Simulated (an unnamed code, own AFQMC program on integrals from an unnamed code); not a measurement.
# GeH2O (singlet): AFQMC on the coupled-cluster ladder at distance Ge1–O2 = 1.333 Å, cc-pVDZ

How near does AFQMC come to the top of the ladder for GeH2O (singlet)?

Method: cc-pVDZ, frozen cores; program: unnamed code, Gaussian basis, and an in-house AFQMC program on its integrals; all values are calculated.

Plan: PBE (unrestricted); r2SCAN (unrestricted); PBE0 (unrestricted); B3LYP (unrestricted); wB97M-V (unrestricted); B2PLYP (unrestricted); CCSD(T) on RHF; CCSDT(Q) on RHF; Phaseless AFQMC, CISD trial on RHF; Phaseless AFQMC, single-determinant trial on RHF; Free-projection AFQMC, CISD trial on RHF; Phaseless AFQMC, single-determinant trial on RHF; UHF.

8 further runs of the same task are left out: 1 for a known fault of the program, 7 that didn't finish.

## (1) The system

The geometry derives from a PBE0/def2-TZVP stationary point (not a proven minimum). One bond is set to the value named and the two fragments are kept rigid. No spin-orbit coupling is included. The filled d shell of Ge may be among the frozen orbitals whatever the setting's name suggests; the logs give the count.

4 atoms, charge 0, spin multiplicity 1.

Atoms are counted from 1 here; the program's logs count them from 0.

Bond lengths: Ge1–O2 1.333 Å, Ge1–H3 1.542 Å, Ge1–H4 1.542 Å. Angles: O2–Ge1–H3 123.4°, O2–Ge1–H4 123.4°, H3–Ge1–H4 113.2°.

Coordinates:

```tsv
atom	x (Å)	y (Å)	z (Å)
Ge1	0.00000	0.00000	0.21637
O2	0.00000	0.00000	-1.11663
H3	0.00000	1.28660	1.06549
H4	0.00000	-1.28660	1.06549
```

## (2) PBE (unrestricted)

Input file in.yaml:

```yaml
crystal:
  periodic: [false, false, false]
  atoms:
    - {symbol: Ge, position_ang: [0.000000, 0.000000, 0.216374]}
    - {symbol: O, position_ang: [0.000000, 0.000000, -1.116626]}
    - {symbol: H, position_ang: [0.000000, 1.286605, 1.065489]}
    - {symbol: H, position_ang: [0.000000, -1.286605, 1.065489]}
basis:
  gaussian: {orbitals: cc-pVDZ}
magnetization: {spin_polarized: true, initial_magnetization: 0}
hamiltonian: {xc: {name: PBE}}
output: {orbitals: {seedname: orbitals}}
```

The run is started by

```sh
> dft run in.yaml --threads 1 --pin off --events-out ev --progress --plain --max-ram 1382MiB
```

What it wrote:

```text
Functional definition: PBE
  name "PBE"
  cite "Perdew, Burke & Ernzerhof, Phys. Rev. Lett. 77, 3865 (1996) doi:10.1103/PhysRevLett.77.3865"
  parent pbe
  parameter kappa = 0.804
  parameter beta = 0.06672455060314922
  exchange = pbe_x(kappa = kappa, mu = beta*pi^2/3)
  correlation = pbe_c(beta = beta)
626 factors; their error is unknown
mean field evaluation 1: about -58570.4146 eV, gradient 5.2e1 eV
mean field evaluation 2: about -58430.8139 eV, gradient 1.5e2 eV
mean field evaluation 4: about -58580.1743 eV, gradient 6.1e0 eV
mean field evaluation 8: about -58580.3884 eV, gradient 1.3e-1 eV
mean field evaluation 16: about -58580.3726 eV, gradient 3.3e-5 eV
mean field -58580.37264211 eV, -2152.7889873947 hartree, gradient 3.3e-5 eV, S^2 0.000000; 0 other end points of the search recorded, 0 dependent functions left out
reference -58580.37266960 eV, -2152.7889884049 hartree; 21, 21 occupied and 30, 30 virtual orbitals, 626 factors
Total energy: -58580.37266960 eV, -2152.7889884049 hartree
```

Run time: 0.97 s. Hardware: 1 thread of Intel Xeon 6975P-C (Granite Rapids), shared host.

From the report: ⟨S²⟩ of the determinant 0.000 (pure singlet: 0.00).

## (3) r2SCAN (unrestricted)

Edit in.yaml of step 2 so:

```diff
@@ -10,3 +10,2 @@
 magnetization: {spin_polarized: true, initial_magnetization: 0}
-hamiltonian: {xc: {name: PBE}}
-output: {orbitals: {seedname: orbitals}}
+hamiltonian: {xc: {name: r2SCAN}}
```

Launched as before.

What it wrote:

```text
Functional definition: r2SCAN
  name "r2SCAN"
  cite "Furness, Kaplan, Ning, Perdew & Sun, J. Phys. Chem. Lett. 11, 8208 (2020) doi:10.1021/acs.jpclett.0c02405"
  cite "Furness, Kaplan, Ning, Perdew & Sun, J. Phys. Chem. Lett. 11, 9248 (2020) doi:10.1021/acs.jpclett.0c03077"
  parent r2scan
  parameter k0 = 0.174
  parameter k1 = 0.065
  parameter a1 = 4.9479
  exchange = r2scan_x(k0 = k0, k1 = k1, a1 = a1)
  correlation = r2scan_c
626 factors; their error is unknown
mean field evaluation 1: about -58581.4040 eV, gradient 4.8e1 eV
mean field evaluation 2: about -58479.6810 eV, gradient 1.4e2 eV
mean field evaluation 4: about -58589.8477 eV, gradient 4.5e0 eV
mean field evaluation 8: about -58589.9376 eV, gradient 4.9e-2 eV
mean field -58589.93759412 eV, -2153.1404928979 hartree, gradient 1.1e-5 eV, S^2 0.000000; 0 other end points of the search recorded, 0 dependent functions left out
reference -58589.93760310 eV, -2153.1404932277 hartree; 21, 21 occupied and 30, 30 virtual orbitals, 626 factors
Total energy: -58589.93760310 eV, -2153.1404932277 hartree
```

Run time: 1.9 s. Hardware: 1 thread of Intel Xeon 6975P-C (Granite Rapids), shared host.

From the report: ⟨S²⟩ of the determinant 0.000 (pure singlet: 0.00).

## (4) PBE0 (unrestricted)

Edit in.yaml of step 3 so:

```diff
@@ -10,2 +10,3 @@
 magnetization: {spin_polarized: true, initial_magnetization: 0}
-hamiltonian: {xc: {name: r2SCAN}}
+hamiltonian: {xc: {name: PBE0}}
+output: {orbitals: {seedname: orbitals}}
```

The command is unchanged.

What it wrote:

```text
Functional definition: PBE0
  name "PBE0"
  cite "Adamo & Barone, J. Chem. Phys. 110, 6158 (1999) doi:10.1063/1.478522"
  cite "Perdew, Burke & Ernzerhof, Phys. Rev. Lett. 77, 3865 (1996) doi:10.1103/PhysRevLett.77.3865"
  parent pbe
  parameter a = 0.25
  parameter kappa = 0.804
  parameter beta = 0.06672455060314922
  exchange = (1 - a)*pbe_x(kappa = kappa, mu = beta*pi^2/3) + a*exact_x
  correlation = pbe_c(beta = beta)
545 factors; integrals over basis functions are off by at most 1.1e-3 eV
mean field evaluation 1: about -58574.3862 eV, gradient 4.5e1 eV
mean field evaluation 2: about -58526.0144 eV, gradient 1.1e2 eV
mean field evaluation 4: about -58581.8375 eV, gradient 1.9e0 eV
mean field evaluation 8: about -58581.8878 eV, gradient 1.3e-1 eV
mean field evaluation 16: about -58581.8879 eV, gradient 3.5e-5 eV
mean field -58581.88789932 eV, -2152.8446720703 hartree, gradient 3.5e-5 eV, S^2 0.000000; 0 other end points of the search recorded, 0 dependent functions left out
reference -58581.88791988 eV, -2152.8446728257 hartree; 21, 21 occupied and 30, 30 virtual orbitals, 545 factors
Total energy: -58581.88791988 eV, -2152.8446728257 hartree
```

Wall time 1.1 s (1 thread of Intel Xeon 6975P-C (Granite Rapids), shared host).

From the report: ⟨S²⟩ of the determinant 0.000 (pure singlet: 0.00).

## (5) B3LYP (unrestricted)

Edit in.yaml of step 4 so:

```diff
@@ -10,3 +10,2 @@
 magnetization: {spin_polarized: true, initial_magnetization: 0}
-hamiltonian: {xc: {name: PBE0}}
-output: {orbitals: {seedname: orbitals}}
+hamiltonian: {xc: {name: B3LYP}}
```

Launched as before.

What it wrote:

```text
Functional definition: B3LYP
  name "B3LYP"
  cite "Stephens, Devlin, Chabalowski & Frisch, J. Phys. Chem. 98, 11623 (1994) doi:10.1021/j100096a001"
  cite "Becke, Phys. Rev. A 38, 3098 (1988) doi:10.1103/PhysRevA.38.3098"
  cite "Lee, Yang & Parr, Phys. Rev. B 37, 785 (1988) doi:10.1103/PhysRevB.37.785"
  cite "Vosko, Wilk & Nusair, Can. J. Phys. 58, 1200 (1980) doi:10.1139/p80-159"
  parameter a0 = 0.2
  parameter ax = 0.72
  parameter ac = 0.81
  exchange = (1 - a0 - ax)*slater_x + ax*b88_x + a0*exact_x
  correlation = (1 - ac)*vwn_rpa_c + ac*lyp_c
545 factors; integrals over basis functions are off by at most 1.1e-3 eV
mean field evaluation 1: about -58583.9712 eV, gradient 4.8e1 eV
mean field evaluation 2: about -58512.0756 eV, gradient 1.3e2 eV
mean field evaluation 4: about -58592.4067 eV, gradient 2.9e0 eV
mean field evaluation 8: about -58592.4735 eV, gradient 2.3e-1 eV
mean field evaluation 16: about -58592.4737 eV, gradient 3.3e-5 eV
mean field -58592.47373999 eV, -2153.2336945394 hartree, gradient 3.3e-5 eV, S^2 0.000000; 0 other end points of the search recorded, 0 dependent functions left out
reference -58592.47392735 eV, -2153.2337014250 hartree; 21, 21 occupied and 30, 30 virtual orbitals, 545 factors
Total energy: -58592.47392735 eV, -2153.2337014250 hartree
```

Wall time 1 s (1 thread of Intel Xeon 6975P-C (Granite Rapids), shared host).

From the report: ⟨S²⟩ of the determinant 0.000 (pure singlet: 0.00).

## (6) wB97M-V (unrestricted)

Edit in.yaml of step 5 so:

```diff
@@ -10,2 +10,3 @@
 magnetization: {spin_polarized: true, initial_magnetization: 0}
-hamiltonian: {xc: {name: B3LYP}}
+hamiltonian: {xc: {name: wB97M-V}}
+output: {orbitals: {seedname: orbitals}}
```

Launched as before.

What it wrote:

```text
Functional definition: wB97M-V
  name "wB97M-V"
  cite "Mardirossian & Head-Gordon, J. Chem. Phys. 144, 214110 (2016) doi:10.1063/1.4952647"
  cite "Becke, J. Chem. Phys. 107, 8554 (1997) doi:10.1063/1.475007"
  cite "Vydrov & Van Voorhis, J. Chem. Phys. 133, 244103 (2010) doi:10.1063/1.3521275"
  # Of w^i u^j: cxij and so on, Table III.
  parameter omega = 0.3/bohr
  parameter cx = 0.15
  parameter cx01 = 1.007
  parameter cx10 = 0.259
  parameter css00 = 0.443
  parameter css04 = -1.437
  parameter css10 = -4.535
  parameter css20 = -3.390
  parameter css43 = 4.278
  parameter cos00 = 1.000
  parameter cos10 = 1.358
  parameter cos20 = 2.924
  parameter cos21 = -8.812
  parameter cos60 = -1.390
  parameter cos61 = 9.142
  parameter b = 6.0
  parameter c = 0.01
  gx(w, u) = 1 - cx + cx01*u + cx10*w
  gss(w, u) = css00 + css04*u^4 + css10*w + css20*w^2 + css43*w^4*u^3
  gos(w, u) = cos00 + cos10*w + (cos20 + cos21*u)*w^2 + (cos60 + cos61*u)*w^6
  exchange = spin_sum(e_x_unif_sr(omega)*gx(b97_w, b97_u_x)) + cx*exact_x_sr(omega) + exact_x_lr(omega)
  correlation = spin_sum(e_c_pw_mod_same_spin*gss(b97_w, b97_u_same))
      + integral(e_c_pw_mod_opposite_spin*gos(b97_w_opposite, b97_u_opposite)) + vv10(b, c)
545 factors; integrals over basis functions are off by at most 1.1e-3 eV
147 factors; integrals over basis functions are off by at most 3.7e-6 eV
mean field evaluation 1: about -58580.8561 eV, gradient 4.2e1 eV
mean field evaluation 2: about -58570.8623 eV, gradient 6.7e1 eV
mean field evaluation 4: about -58587.3331 eV, gradient 5.4e-1 eV
mean field evaluation 8: about -58587.3581 eV, gradient 3.9e-2 eV
mean field evaluation 16: about -58587.3581 eV, gradient 3.6e-5 eV
mean field -58587.35807884 eV, -2153.0456974596 hartree, gradient 3.6e-5 eV, S^2 0.000000; 0 other end points of the search recorded, 0 dependent functions left out
reference -58587.35811103 eV, -2153.0456986429 hartree; 21, 21 occupied and 30, 30 virtual orbitals, 545 factors
Total energy: -58587.35811103 eV, -2153.0456986429 hartree
```

Run time: 3.8 s. Hardware: 1 thread of Intel Xeon 6975P-C (Granite Rapids), shared host.

From the report: ⟨S²⟩ of the determinant 0.000 (pure singlet: 0.00).

## (7) B2PLYP (unrestricted)

Edit in.yaml of step 6 so:

```diff
@@ -10,3 +10,3 @@
 magnetization: {spin_polarized: true, initial_magnetization: 0}
-hamiltonian: {xc: {name: wB97M-V}}
-output: {orbitals: {seedname: orbitals}}
+hamiltonian: {xc: {name: B2PLYP}}
+correlation: {electrons: outside_noble_gas}
```

The command is unchanged.

What it wrote:

```text
Functional definition: B2PLYP
  name "B2PLYP"
  cite "Grimme, J. Chem. Phys. 124, 034108 (2006) doi:10.1063/1.2148954"
  cite "Becke, Phys. Rev. A 38, 3098 (1988) doi:10.1103/PhysRevA.38.3098"
  cite "Lee, Yang & Parr, Phys. Rev. B 37, 785 (1988) doi:10.1103/PhysRevB.37.785"
  parameter a = 0.53
  parameter c = 0.27
  exchange = (1 - a)*b88_x + a*exact_x
  correlation = (1 - c)*lyp_c + c*(mp2_os + mp2_ss)
545 factors; integrals over basis functions are off by at most 1.1e-3 eV
mean field evaluation 1: about -58569.5853 eV, gradient 4.0e1 eV
mean field evaluation 2: about -58569.5845 eV, gradient 4.0e1 eV
mean field evaluation 4: about -58575.5295 eV, gradient 2.4e0 eV
mean field evaluation 8: about -58575.5665 eV, gradient 1.2e-1 eV
mean field evaluation 16: about -58575.5666 eV, gradient 2.5e-6 eV
mean field -58575.56658866 eV, -2152.6123681882 hartree, gradient 2.5e-6 eV, S^2 0.000000; 0 other end points of the search recorded, 0 dependent functions left out
15 core orbitals not correlated: weight in the atoms' cores, before any rotation towards them, 0.909 or more for the frozen orbitals, at most 0.085 for the correlated occupied ones
reference -58575.56670780 eV, -2152.6123725664 hartree; 6, 6 occupied and 30, 30 virtual orbitals, 545 factors
second order -9.23872991 eV of doubles, -0.00000000 eV of singles
Total energy: -58578.06116487 eV, -2152.7040421732 hartree
```

Run time: 1.6 s. Hardware: 1 thread of Intel Xeon 6975P-C (Granite Rapids), shared host.

From the report: ⟨S²⟩ of the determinant 0.000 (pure singlet: 0.00).

## (8) CCSD(T) on RHF

Edit in.yaml of step 7 so:

```diff
@@ -9,4 +9,3 @@
   gaussian: {orbitals: cc-pVDZ}
-magnetization: {spin_polarized: true, initial_magnetization: 0}
-hamiltonian: {xc: {name: B2PLYP}}
-correlation: {electrons: outside_noble_gas}
+magnetization: {spin_polarized: false}
+correlation: {method: ccsd_t, electrons: outside_noble_gas, hamiltonian_folder: ham}
```

Launched as before.

What it wrote:

```text
Functional definition: HF
  name "HF"
  cite "Fock, Z. Phys. 61, 126 (1930) doi:10.1007/BF01340294"
  parent pbe
  exchange = exact_x
  correlation = 0
545 factors; integrals over basis functions are off by at most 1.1e-3 eV
mean field evaluation 1: about -58531.7503 eV, gradient 4.5e1 eV
mean field evaluation 2: about -58531.7579 eV, gradient 4.5e1 eV
mean field evaluation 4: about -58535.7958 eV, gradient 2.1e0 eV
mean field evaluation 8: about -58535.8192 eV, gradient 8.3e-4 eV
mean field evaluation 16: about -58535.8103 eV, gradient 2.1e-1 eV
mean field -58535.81924861 eV, -2151.1516803829 hartree, gradient 6.3e-7 eV, S^2 0.000000; 0 other end points of the search recorded, 0 dependent functions left out
15 core orbitals not correlated: weight in the atoms' cores, before any rotation towards them, 0.927 or more for the frozen orbitals, at most 0.069 for the correlated occupied ones
reference -58535.81924861 eV, -2151.1516803829 hartree; 6, 6 occupied and 30, 30 virtual orbitals, 545 factors
second order -7.42386440 eV of doubles, -0.00000000 eV of singles
cycle   1  -7.51042929 eV  change   -8.7e-2 eV  update   9.1e-2
cycle   2  -7.76616710 eV  change   -2.6e-1 eV  update   3.0e-2
cycle   3  -7.85516826 eV  change   -8.9e-2 eV  update   1.6e-2
cycle   4  -7.84760936 eV  change    7.6e-3 eV  update   3.6e-3
cycle   5  -7.84718091 eV  change    4.3e-4 eV  update   1.3e-3
cycle   6  -7.84765834 eV  change   -4.8e-4 eV  update   4.5e-4
cycle   7  -7.84751628 eV  change    1.4e-4 eV  update   1.5e-4
cycle   8  -7.84749068 eV  change    2.6e-5 eV  update   4.9e-5
cycle   9  -7.84750262 eV  change   -1.2e-5 eV  update   1.4e-5
perturbative correction -0.19857514 eV, -0.0072975017 hartree
Total energy: -58543.86532637 eV, -2151.4473682868 hartree
```

Wall time 0.57 s (1 thread of Intel Xeon 6975P-C (Granite Rapids), shared host).

From the report: correlation -8.0461 eV; T1 0.018; largest double amplitude 0.07.

This run also writes the integrals to the folder ham.

## (9) CCSDT(Q) on RHF

Edit in.yaml of step 8 so:

```diff
@@ -10,2 +10,2 @@
 magnetization: {spin_polarized: false}
-correlation: {method: ccsd_t, electrons: outside_noble_gas, hamiltonian_folder: ham}
+correlation: {method: ccsdt_q, electrons: outside_noble_gas}
```

Launched as before.

What it wrote:

```text
Functional definition: HF
  name "HF"
  cite "Fock, Z. Phys. 61, 126 (1930) doi:10.1007/BF01340294"
  parent pbe
  exchange = exact_x
  correlation = 0
974 factors; integrals over basis functions are off by at most 1.4e-7 eV
mean field evaluation 1: about -58531.7174 eV, gradient 4.5e1 eV
mean field evaluation 2: about -58531.7611 eV, gradient 4.5e1 eV
mean field evaluation 4: about -58535.7904 eV, gradient 2.1e0 eV
mean field evaluation 8: about -58535.8190 eV, gradient 2.1e-1 eV
mean field evaluation 16: about -58535.7668 eV, gradient 5.5e-1 eV
mean field -58535.81941662 eV, -2151.1516865574 hartree, gradient 5.5e-6 eV, S^2 0.000000; 0 other end points of the search recorded, 0 dependent functions left out
15 core orbitals not correlated: weight in the atoms' cores, before any rotation towards them, 0.927 or more for the frozen orbitals, at most 0.069 for the correlated occupied ones
reference -58535.81941662 eV, -2151.1516865574 hartree; 6, 6 occupied and 30, 30 virtual orbitals, 974 factors
second order -7.42390435 eV of doubles, -0.00000000 eV of singles
cycle   1  -7.51044216 eV  change   -8.7e-2 eV  update   1.0e-1
cycle   2  -7.84702284 eV  change   -3.4e-1 eV  update   5.6e-2
cycle   3  -8.07362141 eV  change   -2.3e-1 eV  update   2.4e-2
cycle   4  -8.06450993 eV  change    9.1e-3 eV  update   7.1e-3
cycle   5  -8.05948369 eV  change    5.0e-3 eV  update   3.5e-3
cycle   6  -8.06183681 eV  change   -2.4e-3 eV  update   1.5e-3
cycle   7  -8.06253354 eV  change   -7.0e-4 eV  update   4.3e-4
cycle   8  -8.06236846 eV  change    1.7e-4 eV  update   2.1e-4
cycle   9  -8.06228042 eV  change    8.8e-5 eV  update   6.6e-5
cycle  10  -8.06233114 eV  change   -5.1e-5 eV  update   3.0e-5
cycle  11  -8.06228919 eV  change    4.2e-5 eV  update   1.5e-5
cycle  12  -8.06229389 eV  change   -4.7e-6 eV  update   4.8e-6
cycle  13  -8.06229548 eV  change   -1.6e-6 eV  update   2.2e-6
cycle  14  -8.06229560 eV  change   -1.1e-7 eV  update   8.4e-7
perturbative correction -0.02503076 eV, -0.0009198634 hartree
Total energy: -58543.90674298 eV, -2151.4488903192 hartree
```

Wall time 6 s (1 thread of Intel Xeon 6975P-C (Granite Rapids), shared host).

From the report: correlation -8.0873 eV; T1 0.018; largest double amplitude 0.08.

## (10) Phaseless AFQMC, CISD trial on RHF

It reads the integrals that the CCSD(T) run on this determinant wrote.

The run is started by

```sh
> afqmc ham --method phaseless --trial cisd --walkers 60 --populations 1 --least-time 40 --time-step 0.005 --steps-per-block 50 --equilibration-blocks 28 --max-blocks 300 --target-error 0.00042 --factor-cut 1e-05 --seed 6196 --release-times 0.24,0.51,0.99,1.62,2.4 --release-step 0.03 --release-every 4 --taylor-order 6
```

What it wrote:

```text
orbitals 36  electrons 6 6  factors 291 of 545
reference energy -2151.15168038 Eh
CCSD correlation -0.28839011 Eh in 11 cycles, weight of the determinant in the CISD state 0.8943
energy of the start -2151.440071 Eh
 block  time / (1/Eh)  mean weight  energy / Eh
     1     0.250  1.0008  -2151.436061
     2     0.500  0.9981  -2151.437447
     3     0.750  1.0018  -2151.438961
     4     1.000  1.0002  -2151.442857
     5     1.250  0.9996  -2151.445051
     6     1.500  0.9989  -2151.442035
     7     1.750  1.0015  -2151.445723
     8     2.000  0.9961  -2151.450958
     9     2.250  0.9953  -2151.447934
    10     2.500  0.9984  -2151.444717
    17     4.250  1.0017  -2151.442280
    25     6.250  1.0001  -2151.450836
    33     8.250  0.9992  -2151.443926
    41    10.250  0.9991  -2151.448981
    49    12.250  1.0027  -2151.442873
    57    14.250  0.9993  -2151.441311
    65    16.250  1.0002  -2151.443600
    73    18.250  0.9969  -2151.449866
    81    20.250  1.0012  -2151.452292
    89    22.250  1.0015  -2151.442443
    97    24.250  0.9972  -2151.460090
   105    26.250  1.0009  -2151.457885
   113    28.250  1.0013  -2151.444735
   121    30.250  1.0018  -2151.447418
   129    32.250  1.0004  -2151.450188
   137    34.250  0.9959  -2151.445711
   145    36.250  0.9997  -2151.447801
   153    38.250  0.9999  -2151.449679
   161    40.250  0.9999  -2151.447271
   169    42.250  1.0028  -2151.454731
   177    44.250  1.0023  -2151.445442
   185    46.250  1.0032  -2151.445682
   193    48.250  1.0020  -2151.470074
   201    50.250  0.9982  -2151.446065
   209    52.250  0.9998  -2151.448971
   217    54.250  1.0006  -2151.451456
   225    56.250  0.9972  -2151.460782
   233    58.250  0.9992  -2151.444772
   241    60.250  1.0009  -2151.444425
   249    62.250  1.0017  -2151.437338
   257    64.250  0.9981  -2151.447701
   265    66.250  0.9965  -2151.440231
   273    68.250  1.0020  -2151.442815
   281    70.250  1.0000  -2151.444426
   289    72.250  1.0030  -2151.439499
   297    74.250  1.0017  -2151.448938
   305    76.250  1.0002  -2151.458794
   313    78.250  1.0002  -2151.446401
   321    80.250  0.9998  -2151.456242
blocks merged  error / Eh  count
     1  0.000370  300
     2  0.000438  150
     4  0.000510  75
     8  0.000559  37
    16  0.000562  18
    32  0.000714  9
released: time / (1/Eh)  energy / Eh  error  mean overlap
  0.24  -2151.449015  0.000488  0.9974
  0.51  -2151.448815  0.000508  0.9912
  0.99  -2151.450034  0.000681  0.9687
  1.62  -2151.449658  0.000596  0.9473
  2.40  -2151.447934  0.000740  0.9672
energy -2151.448581 +/- 0.000562 Eh
```

Energy -58543.8983 ± 0.0153 eV. Caveats: constraint bias not in the error.

(Part 1 of 2 ends here.)
